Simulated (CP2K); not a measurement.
# AsH3 (arsine) at SVWN5/cc-pVTZ

Aim: the vertical singlet–triplet gap of AsH3 (arsine) at SVWN5/cc-pVTZ, from 2 runs. 

Program for the calculation: CP2K 2026.2.

4 further runs of the same task are left out: 4 that didn't finish.

**Measured values to compare with.**

NIST CCCBDB quotes, for the gas: dipole moment 0.2 D.

The runs below are set against these values where they give the same quantity.

### Step 1. The molecule

AsH3: 4 atoms, total charge 0, spin state singlet. SMILES: `[AsH3]`. The coordinates come from a PBE0-D4/def2-TZVP relaxation.

Bond lengths: As1–H2 1.522 Å, As1–H3 1.522 Å, As1–H4 1.522 Å. Angles: H2–As1–H3 92.0°, H2–As1–H4 92.0°, H3–As1–H4 92.0°.

### Step 2. The energy at SVWN5/cc-pVTZ

The input, molecule.inp:

```
&GLOBAL
 PROJECT_NAME molecule
 RUN_TYPE ENERGY
 PRINT_LEVEL MEDIUM
&END GLOBAL
&FORCE_EVAL
 METHOD Quickstep
 &DFT
  BASIS_SET_FILE_NAME ./cc_pvtz.basis
  POTENTIAL_FILE_NAME POTENTIAL
  CHARGE 0
  MULTIPLICITY 1
  &QS
   METHOD GAPW
   EPS_DEFAULT 1.0E-10
  &END QS
  ! real-space grids
  &MGRID
   CUTOFF 280
   REL_CUTOFF 50
   NGRIDS 4
  &END MGRID
  &POISSON
   PERIODIC NONE
   POISSON_SOLVER MULTIPOLE
  &END POISSON
  &SCF
   SCF_GUESS ATOMIC
   EPS_SCF 1.0E-07
   MAX_SCF 80
   ADDED_MOS 5
   &DIAGONALIZATION
    ALGORITHM STANDARD
   &END DIAGONALIZATION
   &MIXING
    METHOD BROYDEN_MIXING
    ALPHA 0.2
    NBUFFER 8
   &END MIXING
  &END SCF
  &XC
   &XC_FUNCTIONAL
    &LDA_X
    &END LDA_X
    &LDA_C_VWN
    &END LDA_C_VWN
   &END XC_FUNCTIONAL
  &END XC
  &PRINT
   &MOMENTS
    PERIODIC F
    REFERENCE COM
    MAX_MOMENT 1
   &END MOMENTS
   &MO ON
    ENERGIES T
    OCCUPATION_NUMBERS T
    NDIGITS 6
    &EACH
     QS_SCF 0
    &END EACH
    ADD_LAST NUMERIC
   &END MO
   &LOWDIN ON
   &END LOWDIN
   &HIRSHFELD OFF
   &END HIRSHFELD
  &END PRINT
 &END DFT
 &SUBSYS
  ! box in angstrom
  &CELL
   ABC [angstrom] 9 8.3 8.8
   PERIODIC NONE
  &END CELL
  &COORD
   UNIT bohr
   As    -0.4078029     0.9214305    -0.6538452
   H      0.6612152     1.1910944     2.0019759
   H     -2.0182275    -1.3332018     0.1154623
   H      1.7648152    -0.7795120    -1.4635929
  &END COORD
  &TOPOLOGY
   &CENTER_COORDINATES
   &END CENTER_COORDINATES
  &END TOPOLOGY
  &KIND As
   BASIS_SET cc-pVTZ
   POTENTIAL ALL
   LEBEDEV_GRID 194
   RADIAL_GRID 100
  &END KIND
  &KIND H
   BASIS_SET cc-pVTZ
   POTENTIAL ALL
   LEBEDEV_GRID 194
   RADIAL_GRID 100
  &END KIND
 &END SUBSYS
&END FORCE_EVAL
```

On the command line:

```
OMP_NUM_THREADS=1 cp2k.psmp -i molecule.inp -o molecule.out
```

Log:

```text
CP2K| version string:                                       CP2K version 2026.2
[...]
 GLOBAL| Method name                                                        CP2K
[...]
 GLOBAL| Run type                                                         ENERGY
[...]
 DFT| Spin restricted Kohn-Sham (RKS) calculation                            RKS
 DFT| Multiplicity                                                             1
[...]
 DFT| Charge                                                                   0
[...]
 FUNCTIONAL| LDA_X:
[...]
 FUNCTIONAL| LDA_C_VWN:
[...]
 QS| Method:                                                                GAPW
[...]
 QS| Density cutoff [a.u.]:                                                140.0
[...]
 QS| Relative density cutoff [a.u.]:                                        25.0
[...]
                             - Atoms:                                          4
[...]
                             - Spherical basis functions:                     85
[...]
 Number of electrons:                                                         36
[...]
     1 NoMix/Diag. 0.20E+00    0.5     0.84048820     -2234.4552753077 -2.23E+03
[...]
    26 Broy./Diag. 0.20E+00    0.6     0.00000007     -2234.3919520489  2.25E-06
  *** SCF run converged in    26 steps ***
[...]
  Overlap energy of the core charge distribution:               0.00000844085898
  Self energy of the core charge distribution:               -595.00301464921063
  Core Hamiltonian energy:                                  -1811.23046834380466
  Hartree energy:                                             123.34932009359517
  Exchange-correlation energy:                                -16.07895813207242
[...]
                     Mulliken Population Analysis
 #  Atom  Element  Kind  Atomic population                           Net charge
       1     As       1         33.124009                             -0.124009
       2     H        2          0.959043                              0.040957
       3     H        2          0.958076                              0.041924
       4     H        2          0.958872                              0.041128
 # Total charge                             36.000000                 -0.000000
[...]
  Dipole moment [Debye]
    X=  0.1641345E+00 Y= -0.3860005E+00 Z=  0.2693634E+00  Total=      0.4984909
 ENERGY| Total FORCE_EVAL ( QS ) energy [hartree]          -2234.391952048906205
[...]
```

Wall time 16 s (1 thread of Arm Neoverse V1, shared host); peak memory 0.66 GiB.

### Step 3. The triplet at the same level

The input, gas.inp:

```
&FORCE_EVAL
    METHOD QS
    &DFT
        BASIS_SET_FILE_NAME ./cc_pvtz.basis
        POTENTIAL_FILE_NAME POTENTIAL
        MULTIPLICITY 3
        UKS T
        # Quickstep
        &QS
            METHOD GAPW
            EPS_DEFAULT 1.0E-10
        &END QS
        # plane-wave cutoff in Ry
        &MGRID
            CUTOFF 280
            REL_CUTOFF 50
            NGRIDS 4
        &END MGRID
        &POISSON
            PERIODIC NONE
            POISSON_SOLVER MULTIPOLE
        &END POISSON
        &SCF
            SCF_GUESS ATOMIC
            EPS_SCF 1.0E-06
            MAX_SCF 50
            &OT
                MINIMIZER DIIS
                PRECONDITIONER FULL_ALL
            &END OT
            &OUTER_SCF
                EPS_SCF 1.0E-06
                MAX_SCF 8
            &END OUTER_SCF
        &END SCF
        # functional
        &XC
            &XC_FUNCTIONAL
                &LDA_X
                &END LDA_X
                &LDA_C_VWN
                &END LDA_C_VWN
            &END XC_FUNCTIONAL
        &END XC
        &PRINT
            &MOMENTS
                PERIODIC F
                REFERENCE COM
                MAX_MOMENT 1
            &END MOMENTS
            &MO_CUBES
                NLUMO 1
                NHOMO -1
                WRITE_CUBE F
            &END MO_CUBES
            &LOWDIN ON
            &END LOWDIN
            &HIRSHFELD OFF
            &END HIRSHFELD
        &END PRINT
    &END DFT
    &SUBSYS
        &CELL
            ABC 9 8.3 8.8
            PERIODIC NONE
        &END CELL
        &COORD
            As     4.351250     4.675200     3.911550
            H      4.916950     4.817900     5.316950
            H      3.499050     3.482100     4.318650
            H      5.500950     3.775100     3.483050
        &END COORD
        &KIND As
            BASIS_SET cc-pVTZ
            POTENTIAL ALL
            LEBEDEV_GRID 194
            RADIAL_GRID 100
        &END KIND
        &KIND H
            BASIS_SET cc-pVTZ
            POTENTIAL ALL
            LEBEDEV_GRID 194
            RADIAL_GRID 100
        &END KIND
    &END SUBSYS
&END FORCE_EVAL

&GLOBAL
    PROJECT_NAME gas
    RUN_TYPE ENERGY
    PRINT_LEVEL MEDIUM
&END GLOBAL
```

On the command line:

```
OMP_NUM_THREADS=1 cp2k.psmp -i gas.inp -o gas.out
```

Log:

```text
CP2K| version string:                                       CP2K version 2026.2
[...]
 GLOBAL| Method name                                                        CP2K
[...]
 GLOBAL| Run type                                                         ENERGY
[...]
 DFT| Spin unrestricted (spin-polarized) Kohn-Sham calculation               UKS
 DFT| Multiplicity                                                             3
[...]
 DFT| Charge                                                                   0
[...]
 FUNCTIONAL| LDA_X:
[...]
 FUNCTIONAL| LDA_C_VWN:
[...]
 QS| Method:                                                                GAPW
[...]
 QS| Density cutoff [a.u.]:                                                140.0
[...]
 QS| Relative density cutoff [a.u.]:                                        25.0
[...]
                             - Atoms:                                          4
[...]
                             - Spherical basis functions:                     85
[...]
 Number of electrons:                                                         19
[...]
     1 OT DIIS     0.15E+00    0.8     0.47644711     -2075.2683359015 -2.08E+03
[...]
    18 OT DIIS     0.15E+00    0.9     0.00000098     -2234.1676811567 -5.26E-09
  *** SCF run converged in    18 steps ***
[...]
  Overlap energy of the core charge distribution:               0.00000844085971
  Self energy of the core charge distribution:               -595.00301464921063
  Core Hamiltonian energy:                                  -1811.13034424960506
  Hartree energy:                                             123.36829612987763
  Exchange-correlation energy:                                -16.03405562306634
[...]
                     Mulliken Population Analysis
 #  Atom  Element  Kind  Atomic population (alpha,beta) Net charge  Spin moment
       1     As       1        17.257149    15.812085    -0.069234     1.445064
       2     H        2         0.698998     0.330428    -0.029425     0.368570
       3     H        2         0.516069     0.430993     0.052938     0.085076
       4     H        2         0.527784     0.426494     0.045722     0.101290
 # Total charge and spin       19.000000    17.000000    -0.000000     2.000000
[...]
  Dipole moment [Debye]
    X= -0.9259251E-02 Y= -0.1366080E+00 Z= -0.2875752E-01  Total=      0.1399088
[...]
 HOMO - LUMO gap [eV] :    1.813321
 ENERGY| Total FORCE_EVAL ( QS ) energy [hartree]          -2234.167681156654453
[...]
```

Wall time 66 s (1 thread of Arm Neoverse V1, shared host); peak memory 0.45 GiB.

### Step 4. Outcome

At SVWN5/cc-pVTZ:

```
                                        quantity           value
                           singlet: total energy  -2234.39195 Eh
                          singlet: dipole moment          0.50 D
                            singlet: HOMO energy        -6.79 eV
                            singlet: LUMO energy        -0.36 eV
                          singlet: HOMO–LUMO gap         6.43 eV
                           triplet: total energy  -2234.16768 Eh
                          triplet: dipole moment          0.14 D
     triplet: HOMO energy (highest over α and β)        -1.31 eV
                                   triplet: ⟨S²⟩           2.002
vertical energy of the triplet above the singlet        6.103 eV
```

At this shape the triplet lies 6.10 eV (589 kJ/mol) above the singlet. At SVWN5/cc-pVTZ: Experiment gives 0.20 D for the dipole moment (NIST CCCBDB), so the computed value is 0.30 D (149 %) too high.
